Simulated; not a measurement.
# As4Se3: one candidate structure, part 2 of 4

Where does As4Se3 go from the start given, structure listed in a database for this formula (Pnma, No. 62)?

DFT PBE, scalar-relativistic, plane waves, PAW.

## 3. Full relaxation

The input, input.yaml:

```yaml
crystal:
  lattice:
    - [9.79604634, 0.0, 0.0]
    - [0.0, 8.35569139, 0.0]
    - [0.0, 0.0, 10.68721376]
  atoms:
    - { symbol: As, position: [0.01393665, 0.25, 0.08207787] }
    - { symbol: As, position: [0.51393665, 0.25, 0.41792213] }
    - { symbol: As, position: [0.98606335, 0.75, 0.91792213] }
    - { symbol: As, position: [0.48606335, 0.75, 0.58207787] }
    - { symbol: As, position: [0.1682406, 0.25, 0.56252451] }
    - { symbol: As, position: [0.6682406, 0.25, 0.93747549] }
    - { symbol: As, position: [0.8317594, 0.75, 0.43747549] }
    - { symbol: As, position: [0.3317594, 0.75, 0.06252451] }
    - { symbol: As, position: [0.35298116, 0.10081515, 0.28143463] }
    - { symbol: As, position: [0.85298116, 0.39918485, 0.21856537] }
    - { symbol: As, position: [0.64701884, 0.60081515, 0.71856537] }
    - { symbol: As, position: [0.14701884, 0.89918485, 0.78143463] }
    - { symbol: As, position: [0.64701884, 0.89918485, 0.71856537] }
    - { symbol: As, position: [0.14701884, 0.60081515, 0.78143463] }
    - { symbol: As, position: [0.35298116, 0.39918485, 0.28143463] }
    - { symbol: As, position: [0.85298116, 0.10081515, 0.21856537] }
    - { symbol: Se, position: [0.170466, 0.0350884, 0.4156499] }
    - { symbol: Se, position: [0.670466, 0.4649116, 0.0843501] }
    - { symbol: Se, position: [0.829534, 0.5350884, 0.5843501] }
    - { symbol: Se, position: [0.329534, 0.9649116, 0.9156499] }
    - { symbol: Se, position: [0.829534, 0.9649116, 0.5843501] }
    - { symbol: Se, position: [0.329534, 0.5350884, 0.9156499] }
    - { symbol: Se, position: [0.170466, 0.4649116, 0.4156499] }
    - { symbol: Se, position: [0.670466, 0.0350884, 0.0843501] }
    - { symbol: Se, position: [0.40506405, 0.25, 0.61454272] }
    - { symbol: Se, position: [0.90506405, 0.25, 0.88545728] }
    - { symbol: Se, position: [0.59493595, 0.75, 0.38545728] }
    - { symbol: Se, position: [0.09493595, 0.75, 0.11454272] }
basis:
  ecutwfc: 420
kpoints:
  mp_grid: { grid: [4, 4, 4] }
hamiltonian:
  xc: pbe
scf:
  occupations: { method: gaussian, width: 0.02 }
output:
  forces: true
  stress: true
  eigenvalues: true
relax:
  adjacent_minimum: "off"
  f_tol: 0.01
  max_steps: 80
  cell: { stress_tol: 0.05 }
```

Started as:

```console
$ dft run input.yaml --threads 4 --pin off --max-ram 10240MiB --backend cpu --events-out ev --progress --plain --runs-dir out
```

Log:

```text
Warning: RAYON_NUM_THREADS=4 ignored (pool sized by the plan → 4); use --threads N
Engine: dft, aarch64-unknown-linux-gnu
Pseudopotentials: kind: paw
Pseudopotential: As, paw, valence charge 15, recommended cutoff 420 eV (normal), As.paw
Pseudopotential: Se, paw, valence charge 16, recommended cutoff 420 eV (normal), Se.paw
Functional definition: PBE
  parameter kappa = 0.804
  parameter beta = 0.06672455060314922
  exchange = pbe_x(kappa = kappa, mu = beta*pi^2/3)
  correlation = pbe_c(beta = beta)
Crystal: 28 atoms, lattice volume = 874.778 Å³
Basis set: ecut = 420 eV, 17073 PW (Γ), exchange–correlation on 144×120×144 points (8 copies of the dense FFT grid, shifted against one another)
Bands: 260, of which v1, the nominal top of the filled ones, is band 216 counted from 1 (215 counted from 0)
Symmetry: 8 space group operations
Space group: Pnma (ITA 62), of the structure as read, at distance tolerance 9.6e-5 Å
k-points: 27 of 64
Non-local potential: As, projectors of the file, l = 0: 2, l = 1: 2, l = 2: 3, l = 3: 1
Non-local potential: Se, projectors of the file, l = 0: 2, l = 1: 2, l = 2: 3, l = 3: 1
PAW form: soft (Blöchl's): semilocal exchange-correlation on the pseudo side does not see the compensation charge
PAW one-centre angular grid: As, 590 points (default); XC on 64 Gauss nodes
PAW one-centre angular grid: Se, 590 points (default); XC on 64 Gauss nodes
Initial density: superposition of atomic densities (neutral atoms: chi_scale 0, normalization atom), corrected by the library's trained network
Initial wavefunctions: pseudopotential atomic-orbital guess
Functional: x = pbe(κ = 0.804, μ = 0.2195149727645171), c = pbe(β = 0.06672455060314922)
SCF iter   1: F=—  HF=-143329.423623 eV  |F-HF|=—  |Δ(HF+E_count)|=         —  Δρ=3.33e-3  dr2=1.85e-1  ethr=1.77e-3  ⟨swp⟩=6.0  Hψ=25164  notcnv=0  defer=82
preconditioner: auto → Resta (q_TF=auto, 2.426 Å⁻¹)  ε∞=3.6  [insulator: Δε(μ)=1.591 eV  Ē_g=9.577 eV  σ=0.020 eV  W_gap=1.00  n_scr=216 (ndim 8)  ℏωp=15.5 eV  f_vac=0.188  D(μ)=0.00/eV (n_scr^D=0)  ε∞_Penn≈3.6]
SCF iter   2: F=—  HF=-143329.379113 eV  |F-HF|=—  |Δ(HF+E_count)|=   4.45e-2  Δρ=1.63e-3  dr2=3.77e-2  ethr=4.29e-5  ⟨swp⟩=2.0  Hψ=8697  notcnv=0  defer=1067
SCF iter   3: F=—  HF=-143329.374591 eV  |F-HF|=—  |Δ(HF+E_count)|=   4.52e-3  Δρ=4.47e-4  dr2=2.91e-3  ethr=8.73e-6  ⟨swp⟩=2.0  Hψ=10287  notcnv=0  defer=1067
SCF iter   4: F=—  HF=-143329.374521 eV  |F-HF|=—  |Δ(HF+E_count)|=   7.07e-5  Δρ=2.13e-4  dr2=5.51e-4  ethr=6.74e-7  ⟨swp⟩=2.0  Hψ=10165  notcnv=0  defer=1067
SCF iter   5: F=—  HF=-143329.374821 eV  |F-HF|=—  |Δ(HF+E_count)|=   3.01e-4  Δρ=5.73e-5  dr2=4.08e-5  ethr=1.28e-7  ⟨swp⟩=2.0  Hψ=7681  notcnv=0  defer=1067
SCF iter   6: F=—  HF=-143329.374937 eV  |F-HF|=—  |Δ(HF+E_count)|=   1.16e-4  Δρ=1.44e-5  dr2=2.84e-6  ethr=9.44e-9  ⟨swp⟩=2.0  Hψ=9665  notcnv=0  defer=1067
SCF iter   7: F=—  HF=-143329.374940 eV  |F-HF|=—  |Δ(HF+E_count)|=   2.28e-6  Δρ=6.40e-6  dr2=5.71e-7  ethr=6.57e-10  ⟨swp⟩=2.0  Hψ=11825  notcnv=0  defer=1067
SCF iter   8: F=-143329.374941 eV  HF=-143329.374940 eV  |F-HF|=1.46e-7  |Δ(HF+E_count)|=   6.47e-7  Δρ=2.22e-6  dr2=7.01e-8  ethr=2.31e-11  ⟨swp⟩=7.9  Hψ=34610  notcnv=0
SCF 1 converged in 8 iterations: F = -143329.374941 eV  dr2 = 7.01e-8
relax step   1: F+E_penalty+E_count = -143329.37494057 eV  Δ(F+E_penalty+E_count) = +0.000e0 eV  max|allowed force component| = 2.754e-1 eV/Å  Δτ_max = 0.0000 Å  P = +1.506 GPa  Ω = 874.778 Å³  (8 SCF iters, dr2 threshold 1.00e-7 eV, accepted)
[... from here on, the SCF cycles and remarks between the steps are left out ...]
relax step   2: F+E_penalty+E_count = -143329.55519514 eV  Δ(F+E_penalty+E_count) = -1.803e-1 eV  max|allowed force component| = 4.758e-2 eV/Å  Δτ_max = 0.0708 Å  P = +0.030 GPa  Ω = 941.470 Å³  energy of the carried Pulay correction = -5.075e-3 eV  (7 SCF iters, dr2 threshold 2.80e-6 eV, accepted)
relax step   3: F+E_penalty+E_count = -143329.56383127 eV  Δ(F+E_penalty+E_count) = -8.636e-3 eV  max|allowed force component| = 8.111e-2 eV/Å  Δτ_max = 0.0545 Å  P = -0.000 GPa  Ω = 964.098 Å³  energy of the carried Pulay correction = -6.713e-3 eV  (8 SCF iters, dr2 threshold 1.42e-7 eV, accepted)
relax step   4: F+E_penalty+E_count = -143329.57124650 eV  Δ(F+E_penalty+E_count) = -7.415e-3 eV  max|allowed force component| = 1.938e-2 eV/Å  Δτ_max = 0.0250 Å  P = +0.006 GPa  Ω = 980.243 Å³  energy of the carried Pulay correction = -7.858e-3 eV  (7 SCF iters, dr2 threshold 4.11e-7 eV, accepted)
relax step   5: F+E_penalty+E_count = -143329.57189143 eV  Δ(F+E_penalty+E_count) = -6.449e-4 eV  max|allowed force component| = 7.594e-3 eV/Å  Δτ_max = 0.0108 Å  P = +0.003 GPa  Ω = 988.865 Å³  energy of the carried Pulay correction = -8.461e-3 eV  (7 SCF iters, dr2 threshold 2.35e-8 eV, accepted)
relax step   6: F+E_penalty+E_count = -143329.57214547 eV  Δ(F+E_penalty+E_count) = -2.540e-4 eV  max|allowed force component| = 5.456e-3 eV/Å  Δτ_max = 0.0063 Å  P = -0.002 GPa  Ω = 991.561 Å³  energy of the carried Pulay correction = -8.649e-3 eV  (9 SCF iters, accepted)
relax step   7: F+E_penalty+E_count = -143329.57282448 eV  Δ(F+E_penalty+E_count) = -6.790e-4 eV  max|allowed force component| = 1.166e-2 eV/Å  Δτ_max = 0.0172 Å  P = -0.013 GPa  Ω = 993.869 Å³  energy of the carried Pulay correction = -8.809e-3 eV  (9 SCF iters, accepted)
relax step   8: F+E_penalty+E_count = -143329.57361494 eV  Δ(F+E_penalty+E_count) = -7.905e-4 eV  max|allowed force component| = 1.195e-2 eV/Å  Δτ_max = 0.0216 Å  P = -0.009 GPa  Ω = 992.449 Å³  energy of the carried Pulay correction = -8.710e-3 eV  (8 SCF iters, dr2 threshold 8.50e-9 eV, accepted)
relax step   9: F+E_penalty+E_count = -143329.57453957 eV  Δ(F+E_penalty+E_count) = -9.246e-4 eV  max|allowed force component| = 1.035e-2 eV/Å  Δτ_max = 0.0285 Å  P = -0.005 GPa  Ω = 987.639 Å³  energy of the carried Pulay correction = -8.376e-3 eV  (8 SCF iters, dr2 threshold 8.92e-9 eV, accepted)
relax step  10: F+E_penalty+E_count = -143329.57506319 eV  Δ(F+E_penalty+E_count) = -5.236e-4 eV  max|allowed force component| = 1.178e-2 eV/Å  Δτ_max = 0.0149 Å  P = -0.001 GPa  Ω = 984.586 Å³  energy of the carried Pulay correction = -8.163e-3 eV  (8 SCF iters, dr2 threshold 6.69e-9 eV, accepted)
relax step  11: F+E_penalty+E_count = -143329.57537125 eV  Δ(F+E_penalty+E_count) = -3.081e-4 eV  max|allowed force component| = 4.167e-3 eV/Å  Δτ_max = 0.0097 Å  P = +0.001 GPa  Ω = 987.009 Å³  energy of the carried Pulay correction = -8.332e-3 eV  (7 SCF iters, dr2 threshold 8.67e-9 eV, accepted)
relax step  12: F+E_penalty+E_count = -143329.57542649 eV  Δ(F+E_penalty+E_count) = -5.524e-5 eV  max|allowed force component| = 6.344e-3 eV/Å  Δτ_max = 0.0102 Å  P = +0.003 GPa  Ω = 987.982 Å³  energy of the carried Pulay correction = -8.400e-3 eV  (9 SCF iters, accepted)
relax step  13: F+E_penalty+E_count = -143329.58803007 eV  Δ(F+E_penalty+E_count) = -1.260e-2 eV  max|allowed force component| = 6.211e-3 eV/Å  Δτ_max = 0.0000 Å  P = +0.017 GPa  Ω = 987.982 Å³  stress off target by 3.15e-2 GPa  SCF on the basis re-selected at this cell (its energy is not comparable with the rows above)  (10 SCF iters)
basis re-selected at this cell: Δ(F+E_penalty+E_count) = -1.260e-2 eV, ΔP = +0.014 GPa vs the last step (what re-selecting the basis moved, of the pressure what is left beyond the Pulay correction that the steps carried, after the strain that the cell walked since its last selection, with what the two solves' SCF thresholds leave and, on support functions, any second-order correction that the steps lacked; it is no measure of the basis error at this ecutwfc). The dense FFT grid was sized anew with the basis: this SCF ran on 72×60×75 points, the steps before it on 72×60×72, so part of this shift can come from that change (see relax.cell in the input reference). This SCF's stress stands 3.15e-2 GPa from its target on what of the cell is left free (relax.cell.stress_tol is 5.00e-2 GPa) and its largest allowed force component is 6.21e-3 eV/Å (relax.f_tol is 1.00e-2 eV/Å): within both
SCF converged after 10 iterations
Free energy (F): -143329.588030 eV
Harris-Foulkes:  -143329.588030 eV  (|F-HF|=5.82e-11)
Internal energy: -143329.588030 eV  (E = F + TS)
E sigma→0 (E₀):  -143329.588030 eV
Fermi energy:    4.531878 eV
--- Per-component energies (eV) ---
  E_band       = -10526.828525
  E_kinetic    = 3035.654664
  E_local      = -78262.846884  (includes V_loc(G=0)·N_el)
  E_nonlocal   = -17871.486439
  E_hartree    = 39322.966334
  E_xc         = -2501.150257
  E_vxc        = -2420.619509  (∫ρ·V_xc dr)
  E_paw        = -52293.470060  (= ΣΔE_a)
  E_vpaw       = 6346.544457  (= ΣTr[D̂ρ^β])
  E_aug_tail   = -0.007156  (compensation charges beyond the density's cutoff)
  E_ewald      = -34759.248233
  E_smearing   = -0.000000  (= −TS)
  E_closure    = 0.000000  (closes the sum)
  Σ components = -143329.588030   (vs F -143329.588030, Δ=0.00e0)
--- Forces (eV/Å), atoms counted from 1 ---
  atom   1  As     0.00223931     0.00000000     0.00301484
  atom   2  As     0.00223931    -0.00000000    -0.00301484
  atom   3  As    -0.00223931    -0.00000000    -0.00301484
  atom   4  As    -0.00223931     0.00000000     0.00301484
  atom   5  As    -0.00229190     0.00000000     0.00621149
  atom   6  As    -0.00229190    -0.00000000    -0.00621149
  atom   7  As     0.00229190    -0.00000000    -0.00621149
  atom   8  As     0.00229190     0.00000000     0.00621149
  atom   9  As    -0.00228981     0.00370685    -0.00058057
  atom  10  As    -0.00228981    -0.00370685     0.00058057
  atom  11  As     0.00228981     0.00370685     0.00058057
  atom  12  As     0.00228981    -0.00370685    -0.00058057
  atom  13  As     0.00228981    -0.00370685     0.00058057
  atom  14  As     0.00228981     0.00370685    -0.00058057
  atom  15  As    -0.00228981    -0.00370685    -0.00058057
  atom  16  As    -0.00228981     0.00370685     0.00058057
  atom  17  Se     0.00346312    -0.00054672    -0.00214707
  atom  18  Se     0.00346312     0.00054672     0.00214707
  atom  19  Se    -0.00346312    -0.00054672     0.00214707
  atom  20  Se    -0.00346312     0.00054672    -0.00214707
  atom  21  Se    -0.00346312     0.00054672     0.00214707
  atom  22  Se    -0.00346312    -0.00054672    -0.00214707
  atom  23  Se     0.00346312     0.00054672    -0.00214707
  atom  24  Se     0.00346312    -0.00054672     0.00214707
  atom  25  Se    -0.00206351    -0.00000000     0.00332571
  atom  26  Se    -0.00206351    -0.00000000    -0.00332571
  atom  27  Se     0.00206351     0.00000000    -0.00332571
  atom  28  Se     0.00206351     0.00000000     0.00332571
  max |Σ_I F_I| component: 5.64e-18 eV/Å
--- Stress (GPa, compression-positive) ---
        0.006026       0.000000       0.000000
        0.000000       0.013539       0.000000
        0.000000       0.000000       0.031522
  P = ⅓ Tr σ = 0.0170 GPa (0.170 kbar)
--- Band table (eV; the first three rows and the last of 27) ---
  k-point 0: bands = ["-43.5769", "-43.5769", "-43.5769", "-43.5769", "-43.5739", "-43.5739", "-43.5739", "-43.5739", "-43.5737", "-43.5737", "-43.5737", "-43.5737", "-43.5735", "-43.5735", "-43.5735", "-43.5735", "-43.5703", "-43.5703", "-43.5702", "-43.5702", "-43.5701", "-43.5701", "-43.5700", "-43.5700", "-43.4334", "-43.4334", "-43.4334", "-43.4334", "-43.4333", "-43.4333", "-43.4333", "-43.4333", "-43.4322", "-43.4322", "-43.4322", "-43.4322", "-43.3533", "-43.3533", "-43.3533", "-43.3533", "-43.3530", "-43.3530", "-43.3530", "-43.3530", "-43.3521", "-43.3521", "-43.3521", "-43.3521", "-43.3306", "-43.3306", "-43.3306", "-43.3306", "-43.3304", "-43.3304", "-43.3304", "-43.3304", "-43.3283", "-43.3283", "-43.3283", "-43.3283", "-32.0886", "-32.0886", "-32.0886", "-32.0886", "-32.0883", "-32.0883", "-32.0883", "-32.0883", "-32.0255", "-32.0255", "-32.0254", "-32.0254", "-32.0244", "-32.0244", "-32.0244", "-32.0244", "-31.9996", "-31.9996", "-31.9996", "-31.9996", "-31.5052", "-31.5052", "-31.5052", "-31.5052", "-31.4962", "-31.4962", "-31.4961", "-31.4961", "-31.4763", "-31.4762", "-31.4762", "-31.4762", "-31.4737", "-31.4737", "-31.4737", "-31.4737", "-31.4633", "-31.4633", "-31.4633", "-31.4633", "-31.4602", "-31.4602", "-31.4602", "-31.4602", "-31.4163", "-31.4163", "-31.4163", "-31.4163", "-31.4149", "-31.4149", "-31.4148", "-31.4148", "-31.4108", "-31.4108", "-31.4108", "-31.4108", "-31.3857", "-31.3857", "-31.3855", "-31.3855", "-31.3788", "-31.3788", "-31.3788", "-31.3788", "-31.3718", "-31.3718", "-31.3717", "-31.3717", "-31.3489", "-31.3489", "-31.3489", "-31.3488", "-31.3423", "-31.3423", "-31.3422", "-31.3422", "-31.3152", "-31.3152", "-31.3152", "-31.3152", "-10.5941", "-10.5059", "-10.4871", "-10.4857", "-9.0387", "-9.0224", "-9.0093", "-8.9826", "-8.9810", "-8.9740", "-8.9537", "-8.9493", "-8.2632", "-8.2607", "-8.2088", "-8.1959", "-5.3758", "-5.3024", "-5.2690", "-5.2360", "-4.8834", "-4.8316", "-4.7986", "-4.7454", "-4.7051", "-4.6867", "-4.6568", "-4.6124", "-0.6171", "-0.3360", "-0.3088", "-0.2658", "-0.2323", "-0.1329", "-0.0519", "-0.0336", "-0.0272", "-0.0197", "-0.0108", "0.0087", "0.3657", "0.5233", "0.6548", "0.7017", "1.1386", "1.3415", "1.4449", "1.4817", "1.5006", "1.5044", "1.5909", "1.7307", "1.7550", "1.7874", "1.7901", "1.8641", "1.8820", "2.0020", "2.1362", "2.3098", "2.3658", "2.5165", "2.6418", "2.6969", "2.7653", "2.9671", "2.9815", "3.0587", "3.0879", "3.1682", "3.1783", "3.1813", "3.3288", "3.4122", "3.4752", "3.6520", "5.4117", "5.8085", "5.8976", "5.9229", "6.0221", "6.2748", "6.3132", "6.3237", "6.3583", "6.5523", "6.6451", "6.6806", "6.6908", "6.6981", "6.7030", "6.8046", "6.9089", "6.9745", "7.1308", "7.1317", "7.1377", "7.1943", "7.2815", "7.3386", "7.5744", "7.5947", "7.7251", "7.8474", "7.8595", "8.0286", "8.2839", "8.3398", "8.3424", "8.4184", "8.4789", "8.8747", "8.9358", "9.8147", "9.8362", "9.8988", "9.9400", "10.6202", "10.6614", "10.7090"]
[... 3 lines left out ...]
--- Relaxed structure (12 steps of the walk, 12 accepted, 1 SCFs on fresh bases) ---
  F+E_penalty+E_count = -143329.58803007 eV   max|allowed force component| = 6.211e-3 eV/Å   (the final SCF, on the basis selected at the relaxed cell)
  cell:  # Å, volume = 987.9815 Å³
    - [9.984290798637444, 0.0, 0.0]
    - [0.0, 8.86838407969447, 0.0]
    - [0.0, 0.0, 11.158019259460719]
  atoms:
    - { symbol: As, position: [0.012571116779833481, 0.24999999999999997, 0.09203804603013892] }
    - { symbol: As, position: [0.5125711167798335, 0.24999999999999997, 0.4079619539698611] }
    - { symbol: As, position: [0.9874288832201665, 0.75, 0.9079619539698612] }
    - { symbol: As, position: [0.48742888322016653, 0.75, 0.592038046030139] }
    - { symbol: As, position: [0.17646606312070887, 0.24999999999999997, 0.5566142432095575] }
    - { symbol: As, position: [0.6764660631207089, 0.24999999999999997, 0.9433857567904423] }
    - { symbol: As, position: [0.8235339368792912, 0.75, 0.44338575679044245] }
    - { symbol: As, position: [0.32353393687929116, 0.75, 0.0566142432095576] }
    - { symbol: As, position: [0.34917136052170483, 0.10803648144420543, 0.2802969994960574] }
    - { symbol: As, position: [0.8491713605217045, 0.39196351855579453, 0.21970300050394267] }
    - { symbol: As, position: [0.6508286394782953, 0.6080364814442055, 0.7197030005039425] }
    - { symbol: As, position: [0.15082863947829528, 0.8919635185557945, 0.7802969994960575] }
    - { symbol: As, position: [0.6508286394782953, 0.8919635185557945, 0.7197030005039425] }
    - { symbol: As, position: [0.15082863947829528, 0.6080364814442055, 0.7802969994960575] }
    - { symbol: As, position: [0.34917136052170483, 0.39196351855579453, 0.2802969994960574] }
    - { symbol: As, position: [0.8491713605217045, 0.10803648144420543, 0.21970300050394267] }
    - { symbol: Se, position: [0.17316872701885064, 0.045709608727658654, 0.41495911442200073] }
    - { symbol: Se, position: [0.6731687270188508, 0.45429039127234133, 0.08504088557799928] }
    - { symbol: Se, position: [0.826831272981149, 0.5457096087276588, 0.5850408855779993] }
    - { symbol: Se, position: [0.3268312729811494, 0.9542903912723412, 0.914959114422001] }
    - { symbol: Se, position: [0.826831272981149, 0.9542903912723412, 0.5850408855779993] }
    - { symbol: Se, position: [0.3268312729811494, 0.5457096087276588, 0.914959114422001] }
    - { symbol: Se, position: [0.1731687270188506, 0.45429039127234133, 0.41495911442200073] }
    - { symbol: Se, position: [0.6731687270188508, 0.045709608727658654, 0.08504088557799928] }
    - { symbol: Se, position: [0.4121697338384883, 0.24999999999999997, 0.6005679211445768] }
    - { symbol: Se, position: [0.9121697338384882, 0.24999999999999997, 0.8994320788554233] }
    - { symbol: Se, position: [0.5878302661615118, 0.75, 0.39943207885542326] }
    - { symbol: Se, position: [0.0878302661615117, 0.75, 0.10056792114457672] }
```

Run time: 45 min. Hardware: 4 threads of Arm Neoverse V1, shared host; peak memory 7.4 GiB.

Relaxation path:

```csv
step,energy from step 1 (eV/cell),largest force component (eV/Å),pressure (GPa),volume (Å³)
1,0.0000,0.2754,1.51,874.78
2,-0.1803,0.0476,0.03,941.47
3,-0.1889,0.0811,0.00,964.10
4,-0.1963,0.0194,0.01,980.24
5,-0.1970,0.0076,0.00,988.86
6,-0.1972,0.0055,0.00,991.56
7,-0.1979,0.0117,-0.01,993.87
8,-0.1987,0.0119,-0.01,992.45
9,-0.1996,0.0103,-0.01,987.64
10,-0.2001,0.0118,0.00,984.59
11,-0.2004,0.0042,0.00,987.01
12,-0.2005,0.0063,0.00,987.98
13,-0.2131,0.0062,0.02,987.98
```

Step 1 is the start. Step 13 repeats the geometry before it on a plane-wave basis chosen anew for that cell, so its energy need not be comparable with the rows above.

|  | before | after | change |
| --- | --- | --- | --- |
| a (Å) | 9.796 | 9.984 | +1.9 % |
| b (Å) | 8.356 | 8.868 | +6.1 % |
| c (Å) | 10.687 | 11.158 | +4.4 % |
| volume (Å³/atom) | 31.24 | 35.29 | +12.9 % |
| shortest distance (Å) | 2.356 | 2.371 | +0.6 % |
| space group (0.01 Å) | Pnma | Pnma | same |

The end holds layers, chains or molecules that no bond joins, and this functional has no dispersion term, so the space between them comes out too large.

Forces and stress were held to the start's 8 operations: a distortion of lower symmetry was not tested.

(Continued in part 3 of 4.)
